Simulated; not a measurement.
**Mg (Magnesium): elastic constants**

The task, for Mg (Magnesium): compute the elastic constants.

Computed with an electronic-structure code (DFT PBE, scalar-relativistic, plane waves, PAW, unless a step's input says otherwise).

1 further run of the same task is left out (set aside as unsound or not needed).

### 1 The starting structure

Symmetry: P6_3/mmc, No. 194, hexagonal system. Conventional cell: a = 3.211 Å, b = 3.211 Å, c = 5.162 Å, α = 90.00°, β = 90.00°, γ = 120.00°. Around Mg (site symmetry -6m2) lie 12 Mg at 3.18 to 3.21 Å.

As a file:

```
Mg
1.0
     3.21079    0.00000    0.00000
    -1.60539    2.78062    0.00000
     0.00000    0.00000    5.16159
Mg
2
Direct
  0.33333 0.66667 0.25000
  0.66667 0.33333 0.75000
```

This cell was relaxed beforehand with the same method: volume 23.04 Å³/atom, gap on the mesh none (metal).

### 2 Strained cells: the elastic tensor

Input file input.yaml:

```yaml
crystal:
  lattice:
    - [3.2107868456, 0.0, 0.0]
    - [-1.6053934228, 2.7806229745, 0.0]
    - [0.0, 0.0, 5.1615911875]
  atoms:
    - { symbol: Mg, position: [0.3333333333, 0.6666666667, 0.25] }
    - { symbol: Mg, position: [0.6666666667, 0.3333333333, 0.75] }
basis:
  ecutwfc: 240.0
kpoints:
  mp_grid: { grid: [15, 15, 8] }
hamiltonian:
  xc: pbe
scf:
  occupations: { method: fermi_dirac, width: 0.15 }
output:
  forces: true
  stress: true
  eigenvalues: true
elastic:
  mode: relaxed_ion
  amplitude: 0.005
```

Started as:

```
$ dft run input.yaml --threads 1 --pin off --max-ram 2560MiB --backend cpu --events-out ev --progress --plain --runs-dir out
```

**Question.** What will these runs give? Wanted: C11, C12, C44; C33, C13, C66; B, G, E; Poisson ratio; Debye temperature.

**Answer**, as computed:

| quantity | value |
| --- | --- |
| C11, C12, C44 (relaxed-ion) | 56, 23, 16 GPa |
| C33, C13, C66 (relaxed-ion) | 64, 18, 17 GPa |
| B, G, E (Hill) (relaxed-ion) | 33, 17, 44 GPa |
| Poisson ratio (relaxed-ion) | 0.27 |
| Debye temperature | 368 K |

What this shows: The tensor is positive definite (least eigenvalue 16 GPa), so the crystal resists every homogeneous strain. B/G = 1.87 lies over 1.75, which by Pugh's rule of thumb suggests ductile behaviour; Young's modulus ranges from about 42 to 56 GPa with direction. Against the measured bulk modulus of Mg, 32.5 GPa (300 K; powder; quoted in “Thermoelastic equation of state and melting of Mg metal at high pressure and high temperature”, 2019, arxiv:1909.00645), the calculated 33 GPa is off by +0.3 %. The run is for a static lattice at zero temperature. In some runs cutoff or mesh lie under the advised values, so their numbers carry a basis error.

**Sources of the measured values.**

Magnesium, hexagonal close-packed (P6₃/mmc)

Q: What is the spacing of the hexagonal planes?
A: STEM fringes in the Mg layers of a Mg/Co multilayer give c/2 = 0.26 ± 0.01 nm, matching bulk Mg [3]. This agrees with the hexagonal close-packed structure but is too coarse to test a computed c.

Q: How stiff is it?
A: Nanoindentation of a diamond-polished polycrystal gives a Young modulus of 38 ± 2 GPa [2], below the usual 45 GPa or so.

Q: How well does it conduct?
A: At room temperature, a film on glass has a resistivity of 5.69 ± 0.06 μΩ cm, above the usual 4.4 μΩ cm or so, probably because of surface oxide or impurities [1]. Phonons and defects supply all of this, so a static, perfect crystal would show none.

Q: What do core-level spectra show?
A: XPS of an argon-sputtered film puts Mg 2p at 48.7 eV [6], a doubtful value about 1 eV below the usual one. In ball-milled Mg(B₃H₈)₂–MgH₂, a small, broad X-ray absorption peak near 1300 eV is assigned to metallic Mg at the surface [5].

Q: How does its deposition compare with sodium's?
A: In tetrahydrofuran, cyclic voltammetry places Mg deposition 0.57 V above that of Na [4], which is not a difference of standard potentials.

Sources

[1] "The highly tunable Mg-Ni-H switchable mirror system" (2005, arXiv:cond-mat/0503147)
[2] "Enhancing Magnesium Bioactivity for Biomedical Applications: Effects of Laser Texturing and Sandblasting on Surface Properties" (2024, doi:10.3390/ma17204978)
[3] "Investigation of the thermal stability of Mg/Co periodic multilayers for EUV applications" (2011, arXiv:1112.1292)
[4] "Magnesium-Sodium Hybrid Battery With High Voltage, Capacity and Cyclability" (2018, doi:10.3389/fchem.2018.00611)
[5] "Thermal Conversion of Unsolvated Mg(B3H8)2 to BH4– in the Presence of MgH2" (2021, doi:10.1021/acsaem.1c00159)
[6] "Destabilized Passivation Layer on Magnesium-Based Intermetallics as Potential Anode Active Materials for Magnesium Ion Batteries" (2019, doi:10.3389/fchem.2019.00007)

“Thermoelastic equation of state and melting of Mg metal at high pressure and high temperature”, 2019, arxiv:1909.00645 quotes, for a powder of Mg at 300 K: bulk modulus 32.5 ± 0.4 GPa.

Wall-clock times with 2 atoms in the input: PBE cell relaxation (2 runs), 38 to 42 s each; PBE elastic-constant run, 3.3 min. They ran on one thread of Arm Neoverse V1. Each time covers all that its run computed. The hosts were shared with other jobs. The program was a development build.
